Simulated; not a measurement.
This script for the orbital character of the bands of BaGaGeH, space group P3m1 with the program, Python API holds a mistake.

Script `fatbands_bagageh.py`:
```python
"""Orbital character of the bands of BaGaGeH."""

from pathlib import Path

import dft
import pandas as pd

lattice = dft.Lattice.of(
    (4.3344, 0.0, 0.0),
    (-2.1672, 3.753701, 0.0),
    (0.0, 0.0, 5.1895),
)
sites = [
    ("Ba", (0.0, 0.0, 0.0)),
    ("Ga", (2 / 3, 1 / 3, 0.5432)),
    ("Ge", (1 / 3, 2 / 3, 0.4437)),
    ("H", (2 / 3, 1 / 3, 0.873)),
]
crystal = dft.Crystal(lattice=lattice)
for symbol, position in sites:
    crystal = crystal.atom(symbol, position)

points = {"G": (0.0, 0.0, 0.0), "M": (0.5, 0.0, 0.0), "K": (0.33333, 0.33333, 0.0), "A": (0.0, 0.0, 0.5)}
model = (
    crystal.calculation()
    .scf(tolerance=1e-07, max_iterations=60)
    .basis(500)  # a bare number is in eV
    .occupations("gaussian", width=5.0)
    .kpoints(6, 6, 5)
    .functional("r2scan", dispersion="d3bjatm")
    .band_structure(list(points.values()), intervals=1)  # levels along the path at the converged density
    .fat_bands()
)
def show(event):
    row = event["data"]
    if event["event"] == "scf_iter" and row.get("harris_foulkes_ev") is not None:
        print(f"  iteration {row['iter']:3d}  Harris-Foulkes {row['harris_foulkes_ev']:.5f} eV  residual {row['dr2_ev']:.2e}")


done = model.session().plan().execute(on_event=show)
report = done.report
file = Path(done.write_results("results")) / "fatbands.tsv"
names = file.read_text().splitlines()[0].lstrip("# ").split("\t")
table = pd.read_csv(file, sep="\t", comment="#", names=names)
near = table[table.e_minus_ef.abs() < 2]
for ik, label in enumerate(points):
    print(label)
    for _, row in near[near.ik == ik].iterrows():
        main = row[names[4:]].astype(float).nlargest(2)
        print(f"   band {int(row.band):3d} {row.e_minus_ef:7.3f} eV  " + ", ".join(f"{k} {v:.2f}" for k, v in main.items()))
```

Running `python fatbands_bagageh.py` prints:
```text
  iteration   1  Harris-Foulkes -14084.57476 eV  residual 7.69e-01
  iteration   2  Harris-Foulkes -14084.50893 eV  residual 3.12e-01
  iteration   3  Harris-Foulkes -14084.44555 eV  residual 2.07e-02
  iteration   4  Harris-Foulkes -14084.43537 eV  residual 2.85e-03
  iteration   5  Harris-Foulkes -14084.43647 eV  residual 2.99e-04
  iteration   6  Harris-Foulkes -14084.43673 eV  residual 4.33e-05
  iteration   7  Harris-Foulkes -14084.43672 eV  residual 9.35e-06
  iteration   8  Harris-Foulkes -14084.43672 eV  residual 1.72e-06
  iteration   9  Harris-Foulkes -14084.43672 eV  residual 1.77e-07
  iteration  10  Harris-Foulkes -14084.43672 eV  residual 7.04e-09
G
   band  16  -1.128 eV  ge2_l1_4P 0.50, ga1_l0_4S 0.16
   band  17  -0.791 eV  ge2_l1_4P 0.60, ga1_l1_4P 0.34
   band  18  -0.791 eV  ge2_l1_4P 0.60, ga1_l1_4P 0.34
   band  19   0.467 eV  ga1_l0_4S 0.34, ga1_l1_4P 0.24
M
   band  17  -1.707 eV  ge2_l1_4P 0.58, ga1_l1_4P 0.39
   band  18  -0.634 eV  ge2_l1_4P 0.73, h3_l0_1S 0.13
   band  19   0.744 eV  ga1_l1_4P 0.42, ge2_l0_4S 0.11
K
   band  18  -1.012 eV  ge2_l1_4P 0.84, ga1_l1_4P 0.06
   band  19   1.663 eV  ga1_l1_4P 0.41, h3_l0_1S 0.24
A
   band  16  -0.479 eV  ge2_l1_4P 0.68, ga1_l1_4P 0.30
   band  17  -0.479 eV  ge2_l1_4P 0.68, ga1_l1_4P 0.30
   band  18  -0.231 eV  ge2_l1_4P 0.61, h3_l0_1S 0.26
   band  19   0.170 eV  ga1_l0_4S 0.47, ge2_l0_4S 0.34
```

No error stopped it. What is wrong with the input all the same?

The fault: the smearing width is far too large. The correction:

```diff
--- before
+++ after
@@ -27,3 +27,3 @@
     .basis(500)  # a bare number is in eV
-    .occupations("gaussian", width=5.0)
+    .occupations("cold", width=0.1)
     .kpoints(6, 6, 5)
```

With that change:

`python fatbands_bagageh.py` gives:
```text
  iteration   1  Harris-Foulkes -14076.38103 eV  residual 4.46e-02
  iteration   2  Harris-Foulkes -14076.44050 eV  residual 8.06e-03
  iteration   3  Harris-Foulkes -14076.43914 eV  residual 2.43e-03
  iteration   4  Harris-Foulkes -14076.43906 eV  residual 6.69e-05
  iteration   5  Harris-Foulkes -14076.43908 eV  residual 1.83e-05
  iteration   6  Harris-Foulkes -14076.43908 eV  residual 2.27e-06
  iteration   7  Harris-Foulkes -14076.43908 eV  residual 5.23e-08
G
   band  16  -1.385 eV  ge2_l1_4P 0.48, ga1_l0_4S 0.17
   band  17  -0.827 eV  ge2_l1_4P 0.56, ga1_l1_4P 0.35
   band  18  -0.827 eV  ge2_l1_4P 0.56, ga1_l1_4P 0.35
   band  19   0.376 eV  ga1_l0_4S 0.33, ga1_l1_4P 0.24
M
   band  17  -1.713 eV  ge2_l1_4P 0.57, ga1_l1_4P 0.41
   band  18  -0.821 eV  ge2_l1_4P 0.67, h3_l0_1S 0.14
   band  19   0.396 eV  ga1_l1_4P 0.41, ge2_l0_4S 0.10
   band  20   1.934 eV  ga1_l0_4S 0.23, ge2_l1_4P 0.19
K
   band  18  -1.166 eV  ge2_l1_4P 0.81, ga1_l1_4P 0.05
   band  19   1.133 eV  ga1_l1_4P 0.39, h3_l0_1S 0.23
A
   band  16  -0.409 eV  ge2_l1_4P 0.66, ga1_l1_4P 0.32
   band  17  -0.409 eV  ge2_l1_4P 0.66, ga1_l1_4P 0.32
   band  18  -0.341 eV  ge2_l1_4P 0.58, h3_l0_1S 0.28
   band  19   0.165 eV  ga1_l0_4S 0.47, ge2_l0_4S 0.36
   band  20   1.765 eV  ga1_l1_4P 0.47, ge2_l1_4P 0.19
   band  21   1.765 eV  ga1_l1_4P 0.47, ge2_l1_4P 0.19
```

Caveats:
- Total energies depend on the potentials; only differences at equal settings carry meaning. A total without «per atom» is that of the cell as typed.
- The computed bands are complete only to about 2.8 eV above the Fermi level.
- The starting cell is as deposited in a crystallographic database; the results hold for this polymorph, which needn't be the stable one.
- Gaps and levels are Kohn-Sham values on a finite set of k-points, without spin-orbit coupling.
- Energies are less the Fermi level and bands count from 0. 
- Run time: 17 s on 1 thread of Arm Neoverse V1, with other jobs on the host, peak memory 0.58 GiB.
